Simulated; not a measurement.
# TaOF: what a guessed cell relaxes into, part 3 of 4

The task: take a trial cell of TaOF to zero force and stress.

DFT PBE, scalar-relativistic, plane waves, PAW.

**7. Final relaxation**

The end of the coarse run is made exact in the group found at a tolerance of 0.06 Å and reduced to its primitive cell.

The input, input.yaml:

```yaml
crystal:
  lattice:
    - [3.6761417687, 0.0, 0.0]
    - [-1.8380708844, 3.1836321596, 0.0]
    - [0.0, 0.0, 2.6533400798]
  atoms:
    - { symbol: Ta, position: [0.3333333333, 0.6666666667, 0.5] }
    - { symbol: O, position: [0.6666666667, 0.3333333333, 0.0] }
    - { symbol: F, position: [0.0, 0.0, 0.5] }
basis:
  ecutwfc: 420
kpoints:
  mp_grid: { grid: [12, 12, 18] }
hamiltonian:
  xc: pbe
scf:
  occupations: { method: gaussian, width: 0.1 }
output:
  forces: true
  stress: true
  eigenvalues: true
relax:
  adjacent_minimum: "off"
  f_tol: 0.01
  max_steps: 80
  cell: { stress_tol: 0.05 }
```

On the command line:

```
$ dft run input.yaml --threads 1 --pin off --max-ram 2560MiB --backend cpu --events-out ev --progress --plain --runs-dir out
```

What it wrote:

```text
Warning: RAYON_NUM_THREADS=1 ignored (pool sized by the plan → 1); use --threads N
[... 10 set-up lines as earlier in the session ...]
Crystal: 3 atoms, lattice volume = 31.053 Å³
Basis set: ecut = 420 eV, 609 PW (Γ), exchange–correlation on 50×50×36 points (8 copies of the dense FFT grid, shifted against one another)
Bands: 17, of which v1, the nominal top of the filled ones, is band 13 counted from 1 (12 counted from 0)
[... 1 set-up line as earlier in the session ...]
Space group: P-6m2 (ITA 187), of the structure as read, at distance tolerance 3.1e-5 Å
k-points: 190 of 2592 (time reversal used)
[... 10 set-up lines as earlier in the session ...]
SCF iter   1: F=—  HF=-11307.364828 eV  |F-HF|=—  |Δ(HF+E_count)|=         —  Δρ=1.50e-2  dr2=5.16e-2  ethr=1.77e-3  ⟨swp⟩=5.7  Hψ=14760  notcnv=0
preconditioner: auto → none  [metal: Δε(μ)=0.032 eV  Ē_g=12.176 eV  σ=0.100 eV  W_gap=0.18  n_scr=8 (ndim 8)  ℏωp=28.3 eV  f_vac=0.000  D(μ)=1.60/eV (n_scr^D=8)  sad-step TF]
SCF iter   2: F=—  HF=-11307.349878 eV  |F-HF|=—  |Δ(HF+E_count)|=   1.50e-2  Δρ=8.48e-3  dr2=1.86e-2  ethr=1.99e-4  ⟨swp⟩=1.0  Hψ=4750  notcnv=0
SCF iter   3: F=—  HF=-11307.341881 eV  |F-HF|=—  |Δ(HF+E_count)|=   8.00e-3  Δρ=1.34e-3  dr2=2.46e-4  ethr=7.16e-5  ⟨swp⟩=2.0  Hψ=6242  notcnv=0
SCF iter   4: F=—  HF=-11307.341827 eV  |F-HF|=—  |Δ(HF+E_count)|=   5.37e-5  Δρ=3.32e-4  dr2=1.68e-5  ethr=9.46e-7  ⟨swp⟩=2.1  Hψ=4881  notcnv=0
SCF iter   5: F=—  HF=-11307.341449 eV  |F-HF|=—  |Δ(HF+E_count)|=   3.78e-4  Δρ=5.24e-5  dr2=5.90e-7  ethr=6.47e-8  ⟨swp⟩=2.4  Hψ=5627  notcnv=0
SCF iter   6: F=-11307.341449 eV  HF=-11307.341449 eV  |F-HF|=1.09e-9  |Δ(HF+E_count)|=   1.47e-7  Δρ=8.58e-6  dr2=1.14e-8  ethr=3.85e-10  ⟨swp⟩=6.0  Hψ=15006  notcnv=0
SCF 1 converged in 6 iterations: F = -11307.341449 eV  dr2 = 1.14e-8
relax step   1: F+E_penalty+E_count = -11307.34144887 eV  Δ(F+E_penalty+E_count) = +0.000e0 eV  max|allowed force component| = 1.696e-17 eV/Å  Δτ_max = 0.0000 Å  P = +1.344 GPa  Ω = 31.053 Å³  (6 SCF iters, dr2 threshold 1.00e-7 eV, accepted)
Crystal: 3 atoms, lattice volume = 31.465 Å³
[... 2 set-up lines as earlier in the session ...]
iter 1 solved again at ethr=7.93e-6 eV; its pass at ethr=3.10e-3 eV (dr2=2.06e-3 eV) is discarded
SCF iter   1: F=—  HF=-11307.340225 eV  |F-HF|=—  |Δ(HF+E_count)|=         —  Δρ=2.58e-3  dr2=2.03e-3  ethr=7.93e-6  ⟨swp⟩=1.2  Hψ=17930  notcnv=0
preconditioner: auto → none  [metal: Δε(μ)=0.006 eV  Ē_g=12.127 eV  σ=0.100 eV  W_gap=0.03  n_scr=8 (ndim 8)  ℏωp=28.1 eV  f_vac=0.000  D(μ)=1.80/eV (n_scr^D=20)]
SCF iter   2: F=—  HF=-11307.339665 eV  |F-HF|=—  |Δ(HF+E_count)|=   5.60e-4  Δρ=8.49e-4  dr2=1.51e-4  ethr=7.81e-6  ⟨swp⟩=2.4  Hψ=4651  notcnv=0
SCF iter   3: F=—  HF=-11307.339315 eV  |F-HF|=—  |Δ(HF+E_count)|=   3.50e-4  Δρ=2.47e-4  dr2=8.22e-6  ethr=5.80e-7  ⟨swp⟩=2.4  Hψ=4905  notcnv=0
SCF iter   4: F=—  HF=-11307.339316 eV  |F-HF|=—  |Δ(HF+E_count)|=   8.86e-7  Δρ=5.07e-5  dr2=3.15e-7  ethr=3.16e-8  ⟨swp⟩=2.6  Hψ=4900  notcnv=0
iter 5 did not close the SCF: its close was put off for the readings that it lacked (scf_convergence_deferred on its scf_iter line)
SCF iter   5: F=-11307.339316 eV  HF=-11307.339316 eV  |F-HF|=4.51e-9  |Δ(HF+E_count)|=   2.51e-8  Δρ=9.56e-6  dr2=8.33e-9  ethr=1.21e-9  ⟨swp⟩=2.1  Hψ=4554  notcnv=0
SCF iter   6: F=-11307.339316 eV  HF=-11307.339316 eV  |F-HF|=0.00e0  |Δ(HF+E_count)|=   6.11e-9  Δρ=1.10e-6  dr2=1.71e-10  ethr=3.20e-11  ⟨swp⟩=2.0  Hψ=10154  notcnv=0
SCF 2 converged in 6 iterations: F = -11307.339316 eV  dr2 = 1.71e-10
relax step   2: F+E_penalty+E_count = -11307.33931590 eV  Δ(F+E_penalty+E_count) = +2.133e-3 eV  max|allowed force component| = 1.388e-17 eV/Å  Δτ_max = 0.0000 Å  P = -0.925 GPa  Ω = 31.465 Å³  energy of the carried Pulay correction = -2.267e-3 eV  (6 SCF iters, dr2 threshold 3.00e-7 eV, accepted)
Crystal: 3 atoms, lattice volume = 31.283 Å³
iter 1 solved again at ethr=1.43e-6 eV; its pass at ethr=3.10e-3 eV (dr2=3.72e-4 eV) is discarded
SCF iter   1: F=—  HF=-11307.343091 eV  |F-HF|=—  |Δ(HF+E_count)|=         —  Δρ=1.23e-3  dr2=4.21e-4  ethr=1.43e-6  ⟨swp⟩=1.9  Hψ=18259  notcnv=0
preconditioner: auto → none  [metal: Δε(μ)=0.010 eV  Ē_g=12.121 eV  σ=0.100 eV  W_gap=0.06  n_scr=8 (ndim 8)  ℏωp=28.2 eV  f_vac=0.000  D(μ)=1.73/eV (n_scr^D=20)]
SCF iter   2: F=—  HF=-11307.342974 eV  |F-HF|=—  |Δ(HF+E_count)|=   1.18e-4  Δρ=4.20e-4  dr2=3.34e-5  ethr=1.43e-6  ⟨swp⟩=2.2  Hψ=4640  notcnv=0
SCF iter   3: F=—  HF=-11307.342619 eV  |F-HF|=—  |Δ(HF+E_count)|=   3.55e-4  Δρ=1.15e-4  dr2=1.86e-6  ethr=1.28e-7  ⟨swp⟩=2.4  Hψ=4955  notcnv=0
iter 4 did not close the SCF: its close was put off for the readings that it lacked (scf_convergence_deferred on its scf_iter line)
SCF iter   4: F=-11307.342619 eV  HF=-11307.342619 eV  |F-HF|=4.50e-8  |Δ(HF+E_count)|=   9.57e-8  Δρ=3.03e-5  dr2=1.08e-7  ethr=7.14e-9  ⟨swp⟩=2.3  Hψ=4790  notcnv=0
iter 5 did not close the SCF: its close was put off for the readings that it lacked (scf_convergence_deferred on its scf_iter line)
SCF iter   5: F=-11307.342619 eV  HF=-11307.342619 eV  |F-HF|=3.75e-10  |Δ(HF+E_count)|=   2.86e-9  Δρ=4.61e-6  dr2=2.29e-9  ethr=4.15e-10  ⟨swp⟩=2.0  Hψ=4428  notcnv=0
SCF iter   6: F=-11307.342619 eV  HF=-11307.342619 eV  |F-HF|=3.64e-11  |Δ(HF+E_count)|=   1.04e-9  Δρ=6.94e-7  dr2=8.36e-11  ethr=8.80e-12  ⟨swp⟩=1.4  Hψ=8871  notcnv=0
SCF 3 converged in 6 iterations: F = -11307.342619 eV  dr2 = 8.36e-11
relax step   3: F+E_penalty+E_count = -11307.34261870 eV  Δ(F+E_penalty+E_count) = -3.303e-3 eV  max|allowed force component| = 1.176e-17 eV/Å  Δτ_max = 0.0000 Å  P = +0.011 GPa  Ω = 31.283 Å³  energy of the carried Pulay correction = -1.256e-3 eV  (6 SCF iters, dr2 threshold 3.00e-7 eV, accepted)
iter 1 solved again at ethr=4.21e-10 eV; its pass at ethr=3.10e-3 eV (dr2=1.09e-7 eV) is discarded
SCF iter   1: F=—  HF=-11307.342973 eV  |F-HF|=—  |Δ(HF+E_count)|=         —  Δρ=2.98e-5  dr2=1.50e-7  ethr=4.21e-10  ⟨swp⟩=3.0  Hψ=18155  notcnv=0
preconditioner: auto → none  [metal: Δε(μ)=0.005 eV  Ē_g=12.129 eV  σ=0.100 eV  W_gap=0.03  n_scr=8 (ndim 8)  ℏωp=28.2 eV  f_vac=0.000  D(μ)=1.74/eV (n_scr^D=20)]
SCF iter   2: F=—  HF=-11307.342624 eV  |F-HF|=—  |Δ(HF+E_count)|=   3.49e-4  Δρ=1.43e-5  dr2=2.88e-8  ethr=4.21e-10  ⟨swp⟩=3.0  Hψ=6475  notcnv=0
iter 3 did not close the SCF: its close was put off for the readings that it lacked (scf_convergence_deferred on its scf_iter line)
SCF iter   3: F=-11307.342624 eV  HF=-11307.342624 eV  |F-HF|=2.99e-9  |Δ(HF+E_count)|=   1.43e-9  Δρ=5.72e-6  dr2=3.30e-9  ethr=1.11e-10  ⟨swp⟩=2.0  Hψ=4140  notcnv=0
iter 4 did not close the SCF: its close was put off for the readings that it lacked (scf_convergence_deferred on its scf_iter line)
SCF iter   4: F=-11307.342624 eV  HF=-11307.342624 eV  |F-HF|=2.95e-10  |Δ(HF+E_count)|=   3.43e-9  Δρ=1.59e-6  dr2=2.61e-10  ethr=1.27e-11  ⟨swp⟩=2.8  Hψ=5753  notcnv=0
iter 5 did not close the SCF: its close was put off for the readings that it lacked (scf_convergence_deferred on its scf_iter line)
SCF iter   5: F=-11307.342624 eV  HF=-11307.342624 eV  |F-HF|=3.64e-12  |Δ(HF+E_count)|=  3.66e-10  Δρ=1.96e-7  dr2=6.72e-12  ethr=1.00e-12  ⟨swp⟩=2.4  Hψ=5364  notcnv=0
SCF iter   6: F=-11307.342624 eV  HF=-11307.342624 eV  |F-HF|=5.46e-12  |Δ(HF+E_count)|=  7.28e-12  Δρ=7.24e-8  dr2=1.02e-12  ethr=1.00e-12  ⟨swp⟩=1.0  Hψ=7220  notcnv=0
SCF 4 converged in 6 iterations: F = -11307.342624 eV  dr2 = 1.02e-12
relax step   4: F+E_penalty+E_count = -11307.34262367 eV  Δ(F+E_penalty+E_count) = -4.969e-6 eV  max|allowed force component| = 1.542e-17 eV/Å  Δτ_max = 0.0000 Å  P = +0.004 GPa  Ω = 31.283 Å³  energy of the carried Pulay correction = -1.252e-3 eV  (6 SCF iters, dr2 threshold 6.32e-9 eV, accepted)
Initial wavefunctions: pseudopotential atomic-orbital guess (no wavefunctions were taken with the density)
iter 1 solved again at ethr=6.45e-8 eV; its pass at ethr=3.10e-3 eV (dr2=1.68e-5 eV) is discarded
SCF iter   1: F=—  HF=-11307.344282 eV  |F-HF|=—  |Δ(HF+E_count)|=         —  Δρ=1.65e-4  dr2=7.23e-7  ethr=6.45e-8  ⟨swp⟩=3.2  Hψ=23844  notcnv=0
preconditioner: auto → none  [metal: Δε(μ)=0.005 eV  Ē_g=12.129 eV  σ=0.100 eV  W_gap=0.03  n_scr=8 (ndim 8)  ℏωp=28.2 eV  f_vac=0.000  D(μ)=1.75/eV (n_scr^D=20)]
SCF iter   2: F=—  HF=-11307.343952 eV  |F-HF|=—  |Δ(HF+E_count)|=   3.30e-4  Δρ=7.74e-5  dr2=1.49e-7  ethr=2.78e-9  ⟨swp⟩=2.0  Hψ=5740  notcnv=0
SCF iter   3: F=—  HF=-11307.343957 eV  |F-HF|=—  |Δ(HF+E_count)|=   5.04e-6  Δρ=3.08e-5  dr2=1.89e-8  ethr=5.71e-10  ⟨swp⟩=2.5  Hψ=4214  notcnv=0
SCF iter   4: F=—  HF=-11307.343958 eV  |F-HF|=—  |Δ(HF+E_count)|=   9.58e-7  Δρ=1.50e-6  dr2=3.43e-10  ethr=7.26e-11  ⟨swp⟩=2.2  Hψ=4842  notcnv=0
iter 5 did not close the SCF: its close was put off for the readings that it lacked (scf_convergence_deferred on its scf_iter line)
SCF iter   5: F=-11307.343958 eV  HF=-11307.343958 eV  |F-HF|=1.09e-11  |Δ(HF+E_count)|=  6.77e-10  Δρ=3.70e-7  dr2=2.72e-11  ethr=1.32e-12  ⟨swp⟩=2.0  Hψ=4633  notcnv=0
SCF iter   6: F=-11307.343958 eV  HF=-11307.343958 eV  |F-HF|=3.64e-12  |Δ(HF+E_count)|=  2.00e-11  Δρ=8.27e-8  dr2=1.22e-12  ethr=1.00e-12  ⟨swp⟩=4.7  Hψ=14151  notcnv=0
SCF 5 converged in 6 iterations: F = -11307.343958 eV  dr2 = 1.22e-12
relax step   5: F+E_penalty+E_count = -11307.34395762 eV  Δ(F+E_penalty+E_count) = -1.334e-3 eV  max|allowed force component| = 1.696e-17 eV/Å  Δτ_max = 0.0000 Å  P = +0.086 GPa  Ω = 31.283 Å³  stress off target by 1.46e-1 GPa  SCF on the basis re-selected at this cell (its energy is not comparable with the rows above)  (6 SCF iters)
basis re-selected at this cell: Δ(F+E_penalty+E_count) = -1.334e-3 eV, ΔP = +0.082 GPa vs the last step (what re-selecting the basis moved, of the pressure what is left beyond the Pulay correction that the steps carried, after the strain that the cell walked since its last selection, with what the two solves' SCF thresholds leave and, on support functions, any second-order correction that the steps lacked; it is no measure of the basis error at this ecutwfc). This SCF's stress stands 1.46e-1 GPa from its target on what of the cell is left free (relax.cell.stress_tol is 5.00e-2 GPa) and its largest allowed force component is 1.70e-17 eV/Å (relax.f_tol is 1.00e-2 eV/Å): not within both, so this SCF does not close the relaxation
Crystal: 3 atoms, lattice volume = 31.296 Å³
iter 1 solved again at ethr=7.02e-9 eV; its pass at ethr=3.10e-3 eV (dr2=1.83e-6 eV) is discarded
SCF iter   1: F=—  HF=-11307.344240 eV  |F-HF|=—  |Δ(HF+E_count)|=         —  Δρ=7.09e-5  dr2=2.07e-6  ethr=7.02e-9  ⟨swp⟩=2.0  Hψ=17584  notcnv=0
preconditioner: auto → none  [metal: Δε(μ)=0.004 eV  Ē_g=12.127 eV  σ=0.100 eV  W_gap=0.02  n_scr=8 (ndim 8)  ℏωp=28.2 eV  f_vac=0.000  D(μ)=1.75/eV (n_scr^D=20)]
SCF iter   2: F=—  HF=-11307.343894 eV  |F-HF|=—  |Δ(HF+E_count)|=   3.46e-4  Δρ=2.55e-5  dr2=1.57e-7  ethr=7.02e-9  ⟨swp⟩=2.0  Hψ=5730  notcnv=0
iter 3 did not close the SCF: its close was put off for the readings that it lacked (scf_convergence_deferred on its scf_iter line)
SCF iter   3: F=-11307.343894 eV  HF=-11307.343894 eV  |F-HF|=3.74e-9  |Δ(HF+E_count)|=   3.45e-8  Δρ=8.07e-6  dr2=1.14e-8  ethr=6.04e-10  ⟨swp⟩=2.0  Hψ=4608  notcnv=0
iter 4 did not close the SCF: its close was put off for the readings that it lacked (scf_convergence_deferred on its scf_iter line)
SCF iter   4: F=-11307.343894 eV  HF=-11307.343894 eV  |F-HF|=1.78e-10  |Δ(HF+E_count)|=  4.91e-11  Δρ=2.21e-6  dr2=5.47e-10  ethr=4.37e-11  ⟨swp⟩=2.5  Hψ=4624  notcnv=0
iter 5 did not close the SCF: its close was put off for the readings that it lacked (scf_convergence_deferred on its scf_iter line)
SCF iter   5: F=-11307.343894 eV  HF=-11307.343894 eV  |F-HF|=1.82e-12  |Δ(HF+E_count)|=  2.31e-10  Δρ=2.87e-7  dr2=1.00e-11  ethr=2.10e-12  ⟨swp⟩=2.4  Hψ=5005  notcnv=0
SCF iter   6: F=-11307.343894 eV  HF=-11307.343894 eV  |F-HF|=5.46e-12  |Δ(HF+E_count)|=  1.82e-12  Δρ=8.17e-8  dr2=1.05e-12  ethr=1.00e-12  ⟨swp⟩=1.0  Hψ=7220  notcnv=0
SCF 6 converged in 6 iterations: F = -11307.343894 eV  dr2 = 1.05e-12
relax step   6: F+E_penalty+E_count = -11307.34389351 eV  Δ(F+E_penalty+E_count) = +6.411e-5 eV  max|allowed force component| = 9.975e-18 eV/Å  Δτ_max = 0.0000 Å  P = +0.004 GPa  Ω = 31.296 Å³  energy of the carried Pulay correction = -6.929e-5 eV  (6 SCF iters, dr2 threshold 5.35e-8 eV, accepted)
iter 1 solved again at ethr=5.76e-8 eV; its pass at ethr=3.10e-3 eV (dr2=1.50e-5 eV) is discarded
SCF iter   1: F=—  HF=-11307.344317 eV  |F-HF|=—  |Δ(HF+E_count)|=         —  Δρ=1.95e-5  dr2=5.96e-8  ethr=5.76e-8  ⟨swp⟩=3.2  Hψ=23886  notcnv=0
preconditioner: auto → none  [metal: Δε(μ)=0.003 eV  Ē_g=12.127 eV  σ=0.100 eV  W_gap=0.02  n_scr=8 (ndim 8)  ℏωp=28.2 eV  f_vac=0.000  D(μ)=1.75/eV (n_scr^D=20)]
SCF iter   2: F=—  HF=-11307.343971 eV  |F-HF|=—  |Δ(HF+E_count)|=   3.46e-4  Δρ=1.17e-5  dr2=2.64e-8  ethr=2.29e-10  ⟨swp⟩=3.1  Hψ=7274  notcnv=0
SCF iter   3: F=—  HF=-11307.343971 eV  |F-HF|=—  |Δ(HF+E_count)|=  3.71e-10  Δρ=6.50e-6  dr2=7.63e-9  ethr=1.02e-10  ⟨swp⟩=1.5  Hψ=3383  notcnv=0
SCF iter   4: F=—  HF=-11307.343971 eV  |F-HF|=—  |Δ(HF+E_count)|=   2.28e-9  Δρ=3.03e-6  dr2=1.63e-9  ethr=2.93e-11  ⟨swp⟩=1.4  Hψ=3564  notcnv=0
SCF iter   5: F=—  HF=-11307.343971 eV  |F-HF|=—  |Δ(HF+E_count)|=  6.88e-10  Δρ=1.09e-6  dr2=2.00e-10  ethr=6.25e-12  ⟨swp⟩=2.1  Hψ=3817  notcnv=0
SCF iter   6: F=—  HF=-11307.343971 eV  |F-HF|=—  |Δ(HF+E_count)|=  8.00e-11  Δρ=7.00e-7  dr2=8.14e-11  ethr=1.00e-12  ⟨swp⟩=1.0  Hψ=3230  notcnv=0
SCF iter   7: F=-11307.343971 eV  HF=-11307.343971 eV  |F-HF|=1.82e-12  |Δ(HF+E_count)|=  4.55e-11  Δρ=2.78e-7  dr2=1.31e-11  ethr=1.00e-12  ⟨swp⟩=5.0  Hψ=14813  notcnv=0
SCF 7 converged in 7 iterations: F = -11307.343971 eV  dr2 = 1.31e-11
relax step   7: F+E_penalty+E_count = -11307.34397096 eV  Δ(F+E_penalty+E_count) = -7.745e-5 eV  max|allowed force component| = 1.118e-17 eV/Å  Δτ_max = 0.0000 Å  P = +0.006 GPa  Ω = 31.296 Å³  stress off target by 9.19e-3 GPa  SCF on the basis re-selected at this cell (its energy is not comparable with the rows above)  (7 SCF iters)
basis re-selected at this cell: Δ(F+E_penalty+E_count) = -7.745e-5 eV, ΔP = +0.002 GPa vs the last step (what re-selecting the basis moved, of the pressure what is left beyond the Pulay correction that the steps carried, after the strain that the cell walked since its last selection, with what the two solves' SCF thresholds leave and, on support functions, any second-order correction that the steps lacked; it is no measure of the basis error at this ecutwfc). This SCF's stress stands 9.19e-3 GPa from its target on what of the cell is left free (relax.cell.stress_tol is 5.00e-2 GPa) and its largest allowed force component is 1.12e-17 eV/Å (relax.f_tol is 1.00e-2 eV/Å): within both
SCF converged after 7 iterations
Free energy (F): -11307.343971 eV
Harris-Foulkes:  -11307.343971 eV  (|F-HF|=1.82e-12)
Internal energy: -11307.335241 eV  (E = F + TS)
E sigma→0 (E₀):  -11307.339606 eV
Entropy (-TS):   -0.008730 eV (-2.910 meV/atom)
Fermi energy:    16.611753 eV
--- Per-component energies (eV) ---
  E_band       = -114.844278
  E_kinetic    = 746.809125
  E_local      = -1227.186636  (includes V_loc(G=0)·N_el)
  E_nonlocal   = 135.246919
  E_hartree    = 421.697324
  E_xc         = -371.250643
  E_vxc        = -399.576409  (∫ρ·V_xc dr)
  E_paw        = -8754.321152  (= ΣΔE_a)
  E_vpaw       = -213.536516  (= ΣTr[D̂ρ^β])
  E_aug_tail   = 0.004544  (compensation charges beyond the density's cutoff)
  E_ewald      = -2258.334722
  E_smearing   = -0.008730  (= −TS)
  E_closure    = -0.000000  (closes the sum)
  Σ components = -11307.343971   (vs F -11307.343971, Δ=0.00e0)
--- Forces (eV/Å), atoms counted from 1 ---
  atom   1  Ta     0.00000000     0.00000000     0.00000000
  atom   2  O      0.00000000    -0.00000000    -0.00000000
  atom   3  F      0.00000000    -0.00000000    -0.00000000
  max |Σ_I F_I| component: 2.31e-17 eV/Å
--- Stress (GPa, compression-positive) ---
        0.004425       0.000000       0.000000
        0.000000       0.004425      -0.000000
        0.000000      -0.000000       0.009189
  P = ⅓ Tr σ = 0.0060 GPa (0.060 kbar)
--- Band table (eV; the first three rows and the last of 190) ---
  k-point 0: bands = ["-53.6871", "-20.3832", "-20.3832", "-18.9516", "-11.3960", "-3.0240", "5.7633", "5.7633", "9.0634", "11.9465", "11.9465", "12.1197", "13.8054", "18.5318", "19.1331", "19.1331", "20.0247"]
  k-point 1: bands = ["-53.6839", "-20.3787", "-20.3787", "-18.9969", "-11.3848", "-3.0038", "5.7829", "5.7829", "8.9999", "11.9327", "11.9327", "12.3193", "13.6179", "18.6907", "18.8886", "18.8886", "20.0647"]
  k-point 2: bands = ["-53.6748", "-20.3657", "-20.3657", "-19.1255", "-11.3526", "-2.9457", "5.8407", "5.8407", "8.8290", "11.8906", "11.8906", "12.8636", "13.1684", "18.3447", "18.3447", "19.0968", "20.0654"]
  k-point 189: bands = ["-53.5772", "-20.4362", "-20.3081", "-20.2904", "-10.5994", "-2.4222", "6.1013", "6.5776", "7.0710", "10.1357", "11.6265", "11.7188", "14.9680", "18.0015", "18.3794", "18.8835", "21.2076"]
--- Relaxed structure (5 steps of the walk, 5 accepted, 2 SCFs on fresh bases) ---
  F+E_penalty+E_count = -11307.34397096 eV   max|allowed force component| = 1.118e-17 eV/Å   (the final SCF, on the basis selected at the relaxed cell)
  cell:  # Å, volume = 31.2962 Å³
    - [3.676356141501111, 2.886914331192082e-11, -3.378739005456457e-34]
    - [-1.838178070775557, 3.183817811884466, 4.2903240018650595e-34]
    - [-2.4386827784403674e-34, 2.167718025280327e-34, 2.6737790941835744]
  atoms:
    - { symbol: Ta, position: [0.33333333333333337, 0.6666666666666667, 0.5000000000000001] }
    - { symbol: O, position: [0.6666666666666666, 0.3333333333333333, -1.0691058840368783e-50] }
    - { symbol: F, position: [-4.877242493193028e-34, -7.091327659949138e-34, 0.5000000000000001] }
```

Wall time 38 s (1 thread of Intel Xeon 6975P-C (Granite Rapids), shared host); peak memory 0.46 GiB.

The steps of the relaxation:

| step | energy from step 1 (eV/cell) | largest force component (eV/Å) | pressure (GPa) | volume (Å³) |
| --- | --- | --- | --- | --- |
| 1 | 0.0000 | 0.0000 | 1.34 | 31.05 |
| 2 | 0.0021 | 0.0000 | -0.93 | 31.46 |
| 3 | -0.0012 | 0.0000 | 0.01 | 31.28 |
| 4 | -0.0012 | 0.0000 | 0.00 | 31.28 |
| 5 | -0.0025 | 0.0000 | 0.09 | 31.28 |
| 6 | -0.0024 | 0.0000 | 0.00 | 31.30 |
| 7 | -0.0025 | 0.0000 | 0.01 | 31.30 |

Step 1 is the start. Steps 5, 7 each repeat the geometry before them on a plane-wave basis chosen anew, so the energy can jump there without any move. The walk judges its steps with a correction for the finite basis (Pulay term) that this column leaves out, so accepted steps can climb here and lower ones be refused.

|  | before | after | change |
| --- | --- | --- | --- |
| a (Å) | 3.676 | 3.676 | 0.0 % |
| b (Å) | 3.676 | 3.676 | 0.0 % |
| c (Å) | 2.653 | 2.674 | +0.8 % |
| volume (Å³/atom) | 10.35 | 10.43 | +0.8 % |
| shortest distance (Å) | 2.122 | 2.123 | 0.0 % |
| space group (0.01 Å) | P-6m2 | P-6m2 | same |

The run keeps the 12 symmetry operations of the start, so it could not have lowered the symmetry.

**8. A run with other settings**

The input, input.yaml:

```yaml
crystal:
  lattice:
    - [3.6763561415, 0.0, 0.0]
    - [-1.8381780708, 3.1838178119, 0.0]
    - [0.0, 0.0, 2.6737790942]
  atoms:
    - { symbol: Ta, position: [0.3333333333, 0.6666666667, 0.5] }
    - { symbol: O, position: [0.6666666667, 0.3333333333, 0.0] }
    - { symbol: F, position: [0.0, 0.0, 0.5] }
basis:
  ecutwfc: 420
kpoints:
  mp_grid: { grid: [12, 12, 18], shift: [0.5, 0.5, 0.5] }
hamiltonian:
  xc: pbe
scf:
  occupations: { method: gaussian, width: 0.1 }
  convergence: { dr2_threshold: 0.0001 }
  initial_density: { chi_scale: 0.1 }
output:
  forces: true
  eigenvalues: true
  stress: true
```

On the command line:

```
$ dft run input.yaml --threads 1 --pin off --max-ram 2560MiB --backend cpu --events-out ev --progress --plain --runs-dir out
```

What it wrote (excerpt; [...] marks lines left out):

```text
Warning: crystal.symmetry: narrowed to the stabiliser of the k-point mesh — unitary ops 12 → 4; excluded 8 operations that carry a point of the 12×12×18 mesh (shift [0.5, 0.5, 0.5]) off the mesh (the run samples exactly the mesh kpoints.mp_grid names, as under crystal.symmetry.detect: [...]
Warning: scf.convergence.dr2_threshold = 1e-4 eV is looser than this run's default, which is 1e-7 eV or tighter. The error in the forces grows as the threshold's square root, so leave the key out unless less accurate forces are enough
Warning: output.stress: scf.convergence.dr2_threshold = 1e-4 eV is looser than the 3e-10 eV advised for a printed stress (1e-10 eV for each atom of the cell: 3). What an SCF threshold leaves in a stress goes as its square root, and in the free energy as the threshold itself, and one [...]
Warning: RAYON_NUM_THREADS=1 ignored (pool sized by the plan → 1); use --threads N
[...]
SCF converged after 7 iterations
Free energy (F): -11307.353753 eV
[...]
E sigma→0 (E₀):  -11307.350708 eV
Entropy (-TS):   -0.006088 eV (-2.029 meV/atom)
Fermi energy:    16.567700 eV
[...]
--- Forces (eV/Å), atoms counted from 1 ---
  atom   1  Ta     0.01319354    -0.00761729     0.00000000
  atom   2  O     -0.01769671     0.01021720     0.00000000
  atom   3  F      0.00515759    -0.00297774     0.00000000
[...]
--- Stress (GPa, compression-positive) ---
       -0.161656       0.015111       0.000000
        0.015111      -0.144207       0.000000
        0.000000       0.000000       0.600826
  P = ⅓ Tr σ = 0.0983 GPa (0.983 kbar)
--- Band table (eV; the first three rows and the last of 378) ---
  k-point 0: bands = ["-53.6739", "-20.3904", "-20.3796", "-18.9365", "-11.3830", "-3.0322", "5.7991", "5.8295", "9.0246", "11.5439", "11.9238", "12.4869", "13.7333", "18.7493", "19.0676", "19.1309", "19.9058"]
[...]
```

Run time: 11 s. Hardware: 1 thread of Intel Xeon 6975P-C (Granite Rapids), shared host; peak memory 0.51 GiB.

(Continued in part 4 of 4.)
